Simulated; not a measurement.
# CH₄FOSn radical: single points with varied inputs

Aim: run CH₄FOSn radical under a spread of inputs, and see what each costs and gives.

Computed with an electronic-structure code, Gaussian basis. Level: the settings change from run to run.

## 1. The relaxed structure

The geometry comes from an earlier relaxation with PBE0-D4 in a triple-zeta def2 set; it is a stationary point, not always the lowest conformer. Sn takes a core potential in def2 sets; no spin-orbit term is included.

SMILES `[CH3][SnH]([O])[F]`, 8 atoms, charge 0, spin multiplicity 2.

Atoms are counted from 1 here; the program's logs count them from 0.

Bond lengths: C1–Sn2 2.117 Å, C1–H5 1.089 Å, C1–H6 1.089 Å, C1–H7 1.089 Å, Sn2–O3 1.979 Å, Sn2–F4 1.923 Å, Sn2–H8 1.699 Å. Angles: Sn2–C1–H5 108.4°, Sn2–C1–H6 110.0°, Sn2–C1–H7 109.0°, H5–C1–H6 109.9°, H5–C1–H7 109.6°, H6–C1–H7 110.0°, C1–Sn2–O3 108.3°, C1–Sn2–F4 105.6°, C1–Sn2–H8 123.4°, O3–Sn2–F4 105.9°, O3–Sn2–H8 107.2°, F4–Sn2–H8 105.2°.

Coordinates:

```xyz
8
charge 0, multiplicity 2
C    -0.45906    1.02441    0.34319
Sn    0.44215   -0.74345   -0.39375
O     1.68743   -1.42751    0.98378
F    -0.97655   -2.03650   -0.51201
H    -0.92621    0.79826    1.30072
H     0.29413    1.80039    0.47308
H    -1.21809    1.35703   -0.36384
H     1.24830   -0.82973   -1.88698
```

## 2. wB97X/def2-SVPD

Set apart from the defaults: atoms shaken by 0.08 Å.

in.yaml

```yaml
crystal:
  periodic: [false, false, false]
  atoms:
    - {symbol: C, position_ang: [-0.352091, 1.087220, 0.221225]}
    - {symbol: Sn, position_ang: [0.466880, -0.650503, -0.457269]}
    - {symbol: O, position_ang: [1.690497, -1.416818, 1.006724]}
    - {symbol: F, position_ang: [-1.042959, -2.076560, -0.418686]}
    - {symbol: H, position_ang: [-0.981249, 0.706212, 1.204599]}
    - {symbol: H, position_ang: [0.366053, 1.819567, 0.536199]}
    - {symbol: H, position_ang: [-1.300407, 1.410654, -0.432269]}
    - {symbol: H, position_ang: [1.308836, -0.838719, -1.878678]}
basis:
  gaussian: {orbitals: def2-SVPD}
magnetization: {spin_polarized: true, initial_magnetization: 1}
hamiltonian: {xc: {name: wB97X}}
```

The run is started by

```bash
> dft run in.yaml --threads 4 --pin off --events-out ev --progress --plain --max-ram 10444MiB
```

Log:

```text
Functional definition: wB97X
  name "wB97X"
  cite "Chai & Head-Gordon, J. Chem. Phys. 128, 084106 (2008) doi:10.1063/1.2834918"
  cite "Becke, J. Chem. Phys. 107, 8554 (1997) doi:10.1063/1.475007"
  parameter omega = 0.3/bohr
  parameter cx = 0.157706
  parameter cx1 = 0.726479
  parameter cx2 = 1.04760
  parameter cx3 = -5.70635
  parameter cx4 = 13.2794
  parameter css1 = -4.33879
  parameter css2 = 18.2308
  parameter css3 = -31.7430
  parameter css4 = 17.2901
  parameter cos1 = 2.37031
  parameter cos2 = -11.3995
  parameter cos3 = 6.58405
  parameter cos4 = -3.78132
  # The coefficients of nought are those of the uniform gas.
  exchange = spin_sum(e_x_unif_sr(omega)*poly(b97_u_x, 1 - cx, cx1, cx2, cx3, cx4)) + cx*exact_x_sr(omega)
      + exact_x_lr(omega)
  correlation = spin_sum(e_c_pw_same_spin*poly(b97_u_same, 1, css1, css2, css3, css4))
      + integral(e_c_pw_opposite_spin*poly(b97_u_opposite, 1, cos1, cos2, cos3, cos4))
1177 factors; their error is unknown
454 factors; integrals over basis functions are off by at most 1.8e-5 eV
mean field evaluation 1: about -11675.3967 eV, gradient 5.4e1 eV
mean field evaluation 2: about -11567.4133 eV, gradient 1.3e2 eV
mean field evaluation 4: about -11689.4675 eV, gradient 1.3e1 eV
mean field evaluation 8: about -11691.0612 eV, gradient 6.8e-1 eV
mean field evaluation 16: about -11691.1042 eV, gradient 1.4e-2 eV
mean field evaluation 32: about -11691.1043 eV, gradient 7.5e-6 eV
mean field -11691.10432097 eV, -429.6401592805 hartree, gradient 7.5e-6 eV, S^2 0.755486; 4 other end points of the search recorded, 0 dependent functions left out
reference -11691.10428144 eV, -429.6401578279 hartree; 25, 24 occupied and 105, 106 virtual orbitals, 1177 factors
Total energy: -11691.10428144 eV, -429.6401578279 hartree
```

Run time: 6.5 s. Hardware: 4 threads of AMD EPYC 9R45, shared host; peak memory 0.78 GiB.

⟨S²⟩ 0.755.

## 3. CCSD/STO-3G

This run has a point charge of 0.50 e beside it, 1 DIIS vectors.

in.yaml

```yaml
crystal:
  periodic: [false, false, false]
  atoms:
    - {symbol: C, position_ang: [-0.459059, 1.024408, 0.343192]}
    - {symbol: Sn, position_ang: [0.442145, -0.743447, -0.393745]}
    - {symbol: O, position_ang: [1.687427, -1.427513, 0.983777]}
    - {symbol: F, position_ang: [-0.976550, -2.036503, -0.512006]}
    - {symbol: H, position_ang: [-0.926206, 0.798263, 1.300725]}
    - {symbol: H, position_ang: [0.294135, 1.800389, 0.473079]}
    - {symbol: H, position_ang: [-1.218091, 1.357027, -0.363838]}
    - {symbol: H, position_ang: [1.248300, -0.829725, -1.886985]}
basis:
  gaussian: {orbitals: STO-3G, point_charges: [{charge: 0.50, position_ang: [5.685, 0.036, -0.123]}]}
magnetization: {spin_polarized: true, initial_magnetization: 1}
hamiltonian: {xc: {name: HF}}
correlation: {method: ccsd, diis_vectors: 1}
```

The command is unchanged.

Log (excerpt; [...] marks lines left out):

```text
Functional definition: HF
  name "HF"
  cite "Fock, Z. Phys. 61, 126 (1930) doi:10.1007/BF01340294"
  parent pbe
[...]
635 factors; integrals over basis functions are off by at most 3.4e-5 eV
[...]
mean field -168028.02055470 eV, -6174.9158619021 hartree, gradient 2.2e-6 eV, S^2 0.761330; 6 other end points of the search recorded, 0 dependent functions left out
determinant -168028.02055470 eV, -6174.9158619021 hartree, with singles and doubles -168032.19390315 eV, -6175.0692296290 hartree
determinant -168027.96061126 eV, -6174.9136590216 hartree, with singles and doubles -168032.13430688 eV, -6175.0670395064 hartree
determinant -168028.02055470 eV, -6174.9158619021 hartree, with singles and doubles -168032.19739775 eV, -6175.0693580530 hartree
determinant -168027.96061126 eV, -6174.9136590216 hartree, with singles and doubles -168032.13801182 eV, -6175.0671756605 hartree
21 core orbitals not correlated: weight in the atoms' cores, before any rotation towards them, 1.000 or more for the frozen orbitals, at most 0.000 for the correlated occupied ones
reference -168028.02055470 eV, -6174.9158619021 hartree; 18, 17 occupied and 7, 8 virtual orbitals, 635 factors
second order -3.10285665 eV of doubles, -0.00000000 eV of singles
cycle   1  -4.17684104 eV  change    2.0e-6 eV  update   4.5e-6
Total energy: -168032.19739573 eV, -6175.0693579790 hartree
```

Run time: 2.1 s. Hardware: 4 threads of AMD EPYC 9R45, shared host.

⟨S²⟩ 0.761, T1 0.011.

## 4. PBE/def2-SVP

Options: charge +1, multiplicity 1, density fitting with def2-universal-jkfit, a point charge of 0.50 e beside it, D3(BJ) dispersion.

in.yaml: that of step 3 with these lines changed.

```diff
@@ -12,5 +12,4 @@
 basis:
-  gaussian: {orbitals: STO-3G, point_charges: [{charge: 0.50, position_ang: [5.685, 0.036, -0.123]}]}
-magnetization: {spin_polarized: true, initial_magnetization: 1}
-hamiltonian: {xc: {name: HF}}
-correlation: {method: ccsd, diis_vectors: 1}
+  gaussian: {orbitals: def2-SVP, fitting: {mean_field: def2-universal-jkfit}, point_charges: [{charge: 0.50, position_ang: [4.744, -0.864, 0.536]}]}
+total_charge: 1
+hamiltonian: {xc: {name: PBE}, dispersion: d3bj}
```

The command is unchanged.

Log:

```text
Functional definition: PBE
  name "PBE"
  cite "Perdew, Burke & Ernzerhof, Phys. Rev. Lett. 77, 3865 (1996) doi:10.1103/PhysRevLett.77.3865"
  parent pbe
  parameter kappa = 0.804
  parameter beta = 0.06672455060314922
  exchange = pbe_x(kappa = kappa, mu = beta*pi^2/3)
  correlation = pbe_c(beta = beta)
519 factors; integrals over basis functions are off by at most 3.5e-1 eV
mean field evaluation 1: about -11626.7673 eV, gradient 1.3e2 eV
mean field evaluation 2: about -11244.3061 eV, gradient 3.3e2 eV
mean field evaluation 4: about -11606.3239 eV, gradient 1.5e2 eV
mean field evaluation 8: about -11672.0789 eV, gradient 6.9e0 eV
mean field evaluation 16: about -11672.2547 eV, gradient 6.2e-1 eV
mean field evaluation 32: about -11671.9155 eV, gradient 3.0e0 eV
mean field evaluation 64: about -11671.8272 eV, gradient 5.1e0 eV
mean field -11672.25891417 eV, -428.9476033544 hartree, gradient 1.6e-5 eV, S^2 0.000000; 6 other end points of the search recorded, 0 dependent functions left out
reference -11672.25895090 eV, -428.9476047044 hartree; 24, 24 occupied and 64, 64 virtual orbitals, 519 factors
Total energy: -11672.39123416 eV, -428.9524660245 hartree
```

Wall time 0.95 s (4 threads of AMD EPYC 9R45, shared host).

## 5. PBEsol/def2-TZVPD

in.yaml: that of step 4 with these lines changed.

```diff
@@ -12,4 +12,5 @@
 basis:
-  gaussian: {orbitals: def2-SVP, fitting: {mean_field: def2-universal-jkfit}, point_charges: [{charge: 0.50, position_ang: [4.744, -0.864, 0.536]}]}
-total_charge: 1
-hamiltonian: {xc: {name: PBE}, dispersion: d3bj}
+  gaussian: {orbitals: def2-TZVPD}
+magnetization: {spin_polarized: true, initial_magnetization: 1}
+hamiltonian: {xc: {name: PBEsol}}
+output: {forces: true}
```

Launched as before.

Log (excerpt; [...] marks lines left out):

```text
Functional definition: PBEsol
  name "PBEsol"
  cite "Perdew et al., Phys. Rev. Lett. 100, 136406 (2008) doi:10.1103/PhysRevLett.100.136406"
  cite "Perdew, Burke & Ernzerhof, Phys. Rev. Lett. 77, 3865 (1996) doi:10.1103/PhysRevLett.77.3865"
  parent pbesol
[...]
1163 factors; their error is unknown
[...]
mean field -11666.62773808 eV, -428.7406614502 hartree, gradient 9.4e-6 eV, S^2 0.754115; 5 other end points of the search recorded, 0 dependent functions left out
[...]
reference -11666.62780035 eV, -428.7406637384 hartree; 25, 24 occupied and 184, 185 virtual orbitals, 1163 factors
Total energy: -11666.62780035 eV, -428.7406637384 hartree
Atom 0 at    -0.459059     1.024408     0.343192 Å, force     0.024222    -0.042819    -0.035335 eV/Å
Atom 1 at     0.442145    -0.743447    -0.393745 Å, force     0.314445     0.033043     0.269924 eV/Å
Atom 2 at     1.687427    -1.427513     0.983777 Å, force    -0.055096     0.063669    -0.071919 eV/Å
Atom 3 at    -0.976550    -2.036503    -0.512006 Å, force    -0.270557    -0.197921    -0.048182 eV/Å
Atom 4 at    -0.926206     0.798263     1.300725 Å, force    -0.118552    -0.119377     0.282859 eV/Å
Atom 5 at     0.294135     1.800389     0.473079 Å, force     0.261734     0.197248     0.024737 eV/Å
Atom 6 at    -1.218091     1.357027    -0.363838 Å, force    -0.221860     0.058561    -0.249593 eV/Å
Atom 7 at     1.248300    -0.829725    -1.886985 Å, force     0.065664     0.007596    -0.172491 eV/Å
Dipole moment:    -0.019822     0.773601    -0.258394 e Å
```

Run time: 3.3 s. Hardware: 4 threads of AMD EPYC 9R45, shared host; peak memory 0.57 GiB.

Largest force 0.416 eV/Å, dipole 3.92 D, ⟨S²⟩ 0.754.

## 6. r2SCAN50/ANO-RCC-VTZP

Set apart from the defaults: D4 dispersion.

in.yaml: that of step 5 with these lines changed.

```diff
@@ -12,5 +12,4 @@
 basis:
-  gaussian: {orbitals: def2-TZVPD}
+  gaussian: {orbitals: ANO-RCC-VTZP}
 magnetization: {spin_polarized: true, initial_magnetization: 1}
-hamiltonian: {xc: {name: PBEsol}}
-output: {forces: true}
+hamiltonian: {xc: {name: r2SCAN50}, dispersion: d4}
```

The command is unchanged.

Log (excerpt; [...] marks lines left out):

```text
Functional definition: r2SCAN50
  name "r2SCAN50"
  cite "Bursch, Neugebauer, Ehlert & Grimme, J. Chem. Phys. 156, 134105 (2022) doi:10.1063/5.0086040"
  cite "Furness, Kaplan, Ning, Perdew & Sun, J. Phys. Chem. Lett. 11, 8208 (2020) doi:10.1021/acs.jpclett.0c02405"
  cite "Furness, Kaplan, Ning, Perdew & Sun, J. Phys. Chem. Lett. 11, 9248 (2020) doi:10.1021/acs.jpclett.0c03077"
  parent r2scan
[...]
1874 factors; their error is unknown
[...]
mean field -173937.99953887 eV, -6392.1035836427 hartree, gradient 8.2e-6 eV, S^2 0.756508; 2 other end points of the search recorded, 0 dependent functions left out
reference -173937.99956548 eV, -6392.1035846207 hartree; 39, 38 occupied and 175, 176 virtual orbitals, 1874 factors
Total energy: -173938.04327340 eV, -6392.1051908572 hartree
Relativity: scalar
```

It took 17 s on 4 threads of AMD EPYC 9R45, shared host; peak memory 1.7 GiB.

⟨S²⟩ 0.757.

## 7. BCCD(T)/STO-3G

This run has finite nuclei, correlated electrons set to all.

in.yaml: that of step 6 with these lines changed.

```diff
@@ -12,4 +12,5 @@
 basis:
-  gaussian: {orbitals: ANO-RCC-VTZP}
+  gaussian: {orbitals: STO-3G, nuclear_model: gaussian}
 magnetization: {spin_polarized: true, initial_magnetization: 1}
-hamiltonian: {xc: {name: r2SCAN50}, dispersion: d4}
+hamiltonian: {xc: {name: HF}}
+correlation: {method: bccd_t, electrons: all}
```

Launched as before.

Log (excerpt; [...] marks lines left out):

```text
Functional definition: HF
  name "HF"
  cite "Fock, Z. Phys. 61, 126 (1930) doi:10.1007/BF01340294"
  parent pbe
[...]
635 factors; integrals over basis functions are off by at most 3.4e-5 eV
[...]
mean field -168026.72772763 eV, -6174.8683513839 hartree, gradient 9.6e-6 eV, S^2 0.761786; 7 other end points of the search recorded, 0 dependent functions left out
determinant -168026.72772763 eV, -6174.8683513839 hartree, with singles and doubles -168030.92132706 eV, -6175.0224633201 hartree
determinant -168026.67264391 eV, -6174.8663270944 hartree, with singles and doubles -168030.86375609 eV, -6175.0203476260 hartree
determinant -168026.72772763 eV, -6174.8683513839 hartree, with singles and doubles -168030.92486851 eV, -6175.0225934662 hartree
determinant -168026.67264391 eV, -6174.8663270944 hartree, with singles and doubles -168030.86749469 eV, -6175.0204850172 hartree
reference -168026.72772763 eV, -6174.8683513839 hartree; 39, 38 occupied and 7, 8 virtual orbitals, 635 factors
second order -3.12690093 eV of doubles, -0.00000000 eV of singles
cycle   1  -4.18590166 eV  change    1.1e-2 eV  update   9.3e-3
[...]
cycle   7  -4.17511370 eV  change   -1.8e-5 eV  update   2.2e-5
perturbative correction -0.12189941 eV, -0.0044797206 hartree
Total energy: -168031.02474075 eV, -6175.0262637031 hartree
```

Wall time 8 s (4 threads of AMD EPYC 9R45, shared host); peak memory 0.56 GiB.

⟨S²⟩ 0.762.

## 8. PBEsol/STO-3G

Set apart from the defaults: restricted open-shell orbitals, atoms shaken by 0.15 Å, the search for lower states set to light.

in.yaml

```yaml
crystal:
  periodic: [false, false, false]
  atoms:
    - {symbol: C, position_ang: [-0.432840, 0.879777, 0.183234]}
    - {symbol: Sn, position_ang: [0.350660, -0.675599, -0.192081]}
    - {symbol: O, position_ang: [1.729842, -1.553445, 0.841687]}
    - {symbol: F, position_ang: [-1.023720, -2.065957, -0.596330]}
    - {symbol: H, position_ang: [-0.717355, 0.550272, 1.250685]}
    - {symbol: H, position_ang: [0.261899, 1.819559, 0.482064]}
    - {symbol: H, position_ang: [-1.137713, 1.423601, 0.006606]}
    - {symbol: H, position_ang: [1.200736, -0.722458, -1.691280]}
basis:
  gaussian: {orbitals: STO-3G}
magnetization: {spin_polarized: false, initial_magnetization: 1}
hamiltonian: {xc: {name: PBEsol}}
scf: {lower_state_search: light}
output: {forces: true}
```

Same command.

Log (excerpt; [...] marks lines left out):

```text
Functional definition: PBEsol
  name "PBEsol"
  cite "Perdew et al., Phys. Rev. Lett. 100, 136406 (2008) doi:10.1103/PhysRevLett.100.136406"
  cite "Perdew, Burke & Ernzerhof, Phys. Rev. Lett. 77, 3865 (1996) doi:10.1103/PhysRevLett.77.3865"
  parent pbesol
[...]
636 factors; integrals over basis functions are off by at most 3.2e-5 eV
[...]
mean field -167991.41160997 eV, -6173.5705079978 hartree, gradient 2.4e-6 eV, S^2 0.750000; 11 other end points of the search recorded, 0 dependent functions left out
[...]
reference -167991.41162828 eV, -6173.5705086708 hartree; 39, 38 occupied and 7, 8 virtual orbitals, 636 factors
Total energy: -167991.41162828 eV, -6173.5705086708 hartree
Atom 0 at    -0.432840     0.879777     0.183234 Å, force     9.239108    -0.473413     8.658447 eV/Å
Atom 1 at     0.350660    -0.675599    -0.192081 Å, force     1.286059    -4.841887    -5.152395 eV/Å
Atom 2 at     1.729842    -1.553445     0.841687 Å, force     0.638401    -0.361379     0.965835 eV/Å
Atom 3 at    -1.023720    -2.065957    -0.596330 Å, force     0.627125     0.679650     0.532031 eV/Å
Atom 4 at    -0.717355     0.550272     1.250685 Å, force    -0.152784     1.286386    -0.632505 eV/Å
Atom 5 at     0.261899     1.819559     0.482064 Å, force    -0.702920    -2.698696    -0.758394 eV/Å
Atom 6 at    -1.137713     1.423601     0.006606 Å, force   -10.764532     6.348080    -4.194249 eV/Å
Atom 7 at     1.200736    -0.722458    -1.691280 Å, force    -0.170458     0.061259     0.581230 eV/Å
Dipole moment:    -0.071344     0.364362     0.228097 e Å
```

It took 1.2 s on 4 threads of AMD EPYC 9R45, shared host.

Largest force 13.182 eV/Å, dipole 2.09 D.

## 9. r2SCAN0/def2-SVPD

Options: restricted open-shell orbitals.

in.yaml

```yaml
crystal:
  periodic: [false, false, false]
  atoms:
    - {symbol: C, position_ang: [-0.459059, 1.024408, 0.343192]}
    - {symbol: Sn, position_ang: [0.442145, -0.743447, -0.393745]}
    - {symbol: O, position_ang: [1.687427, -1.427513, 0.983777]}
    - {symbol: F, position_ang: [-0.976550, -2.036503, -0.512006]}
    - {symbol: H, position_ang: [-0.926206, 0.798263, 1.300725]}
    - {symbol: H, position_ang: [0.294135, 1.800389, 0.473079]}
    - {symbol: H, position_ang: [-1.218091, 1.357027, -0.363838]}
    - {symbol: H, position_ang: [1.248300, -0.829725, -1.886985]}
basis:
  gaussian: {orbitals: def2-SVPD}
magnetization: {spin_polarized: false, initial_magnetization: 1}
hamiltonian: {xc: {name: r2SCAN0}}
```

Launched as before.

Log (excerpt; [...] marks lines left out):

```text
Functional definition: r2SCAN0
  name "r2SCAN0"
  cite "Bursch, Neugebauer, Ehlert & Grimme, J. Chem. Phys. 156, 134105 (2022) doi:10.1063/5.0086040"
  cite "Furness, Kaplan, Ning, Perdew & Sun, J. Phys. Chem. Lett. 11, 8208 (2020) doi:10.1021/acs.jpclett.0c02405"
  cite "Furness, Kaplan, Ning, Perdew & Sun, J. Phys. Chem. Lett. 11, 9248 (2020) doi:10.1021/acs.jpclett.0c03077"
  parent r2scan
[...]
1210 factors; their error is unknown
[...]
mean field -11689.73943320 eV, -429.5900005800 hartree, gradient 6.9e-6 eV, S^2 0.750000; 5 other end points of the search recorded, 0 dependent functions left out
reference -11689.73944874 eV, -429.5900011512 hartree; 25, 24 occupied and 105, 106 virtual orbitals, 1210 factors
Total energy: -11689.73944874 eV, -429.5900011512 hartree
```

Run time: 5.5 s. Hardware: 4 threads of AMD EPYC 9R45, shared host; peak memory 0.64 GiB.

## 10. B2GP-PLYP/def2-mTZVPP

Set apart from the defaults: multiplicity 4, high accuracy.

in.yaml: that of step 9 with these lines changed.

```diff
@@ -12,4 +12,6 @@
 basis:
-  gaussian: {orbitals: def2-SVPD}
-magnetization: {spin_polarized: false, initial_magnetization: 1}
-hamiltonian: {xc: {name: r2SCAN0}}
+  gaussian: {orbitals: def2-mTZVPP}
+magnetization: {spin_polarized: true, initial_magnetization: 3}
+hamiltonian: {xc: {name: B2GP-PLYP}}
+accuracy: high
+output: {forces: true}
```

Same command.

Log (excerpt; [...] marks lines left out):

```text
Functional definition: B2GP-PLYP
  name "B2GP-PLYP"
  cite "Karton, Tarnopolsky, Lamère, Schatz & Martin, J. Phys. Chem. A 112, 12868 (2008) doi:10.1021/jp801805p"
  cite "Becke, Phys. Rev. A 38, 3098 (1988) doi:10.1103/PhysRevA.38.3098"
  cite "Lee, Yang & Parr, Phys. Rev. B 37, 785 (1988) doi:10.1103/PhysRevB.37.785"
[...]
2618 factors; integrals over basis functions are off by at most 8.2e-9 eV
[...]
mean field -11670.17929783 eV, -428.8711788635 hartree, gradient 6.0e-8 eV, S^2 3.768155; 6 other end points of the search recorded, 0 dependent functions left out
7 core orbitals not correlated: weight in the atoms' cores, before any rotation towards them, 1.000 or more for the frozen orbitals, at most 0.000 for the correlated occupied ones
reference -11670.17931869 eV, -428.8711796303 hartree; 19, 16 occupied and 97, 100 virtual orbitals, 2618 factors
second order -20.66169232 eV of doubles, -0.00000000 eV of singles
[...]
Total energy: -11677.61752793 eV, -429.1445287778 hartree
Atom 0 at    -0.459059     1.024408     0.343192 Å, force    -1.086371     1.585809     0.030251 eV/Å
Atom 1 at     0.442145    -0.743447    -0.393745 Å, force    -2.089289     1.354987    -3.119096 eV/Å
Atom 2 at     1.687427    -1.427513     0.983777 Å, force     4.305261    -2.534233     4.901379 eV/Å
Atom 3 at    -0.976550    -2.036503    -0.512006 Å, force    -1.101518    -0.654334    -0.304752 eV/Å
Atom 4 at    -0.926206     0.798263     1.300725 Å, force     0.120341    -0.103375    -0.147216 eV/Å
Atom 5 at     0.294135     1.800389     0.473079 Å, force    -0.021511    -0.118012    -0.043503 eV/Å
Atom 6 at    -1.218091     1.357027    -0.363838 Å, force    -0.069525     0.134626     0.050948 eV/Å
Atom 7 at     1.248300    -0.829725    -1.886985 Å, force    -0.057388     0.334532    -1.368010 eV/Å
Dipole moment:     0.374595     0.465052     0.192803 e Å
```

It took 12 s on 4 threads of AMD EPYC 9R45, shared host; peak memory 1 GiB.

Largest force 6.999 eV/Å, dipole 3.01 D, ⟨S²⟩ 3.768.

## 11. The runs in one table

```csv
level,charge,multiplicity,geometry,functions,energy (eV),time
wB97X/def2-SVPD,0,2,shaken,130,-11691.104,6.5 s
CCSD/STO-3G,0,2,"relaxed, point charge",46,-168032.197,2.1 s
PBE/def2-SVP,1,1,"relaxed, point charge",88,-11672.391,0.95 s
PBEsol/def2-TZVPD,0,2,relaxed,209,-11666.628,3.3 s
r2SCAN50/ANO-RCC-VTZP,0,2,relaxed,214,-173938.043,17 s
BCCD(T)/STO-3G,0,2,relaxed,46,-168031.025,8 s
PBEsol/STO-3G,0,2,shaken,46,-167991.412,1.2 s
r2SCAN0/def2-SVPD,0,2,relaxed,130,-11689.739,5.5 s
B2GP-PLYP/def2-mTZVPP,0,4,relaxed,123,-11677.618,12 s
```

## 12. Results

| quantity | value |
| --- | --- |
| runs | 9 |
| quickest | PBE/def2-SVP, 0.95 s |
| slowest | r2SCAN50/ANO-RCC-VTZP, 17 s |
| spread of total energies, same state and geometry | 162271.4 eV |

What this shows: Run time spans a factor of 17, from PBE/def2-SVP to r2SCAN50/ANO-RCC-VTZP. The jobs differ in tasks and options as well as level. Total energies at one charge and spin differ by 162271 eV between levels, so only differences within one level mean anything. Some of these runs are scalar-relativistic and others not, which shifts the totals of all-electron atoms past neon by several eV an atom and more; core potentials, where a basis has them, take the core out of the total altogether. At the PBE0-D4/def2-TZVP geometry and in the same state, the sound runs without point charges leave forces up to 0.42 eV/Å (PBEsol/def2-TZVPD), against 13.2 eV/Å where the atoms were moved.
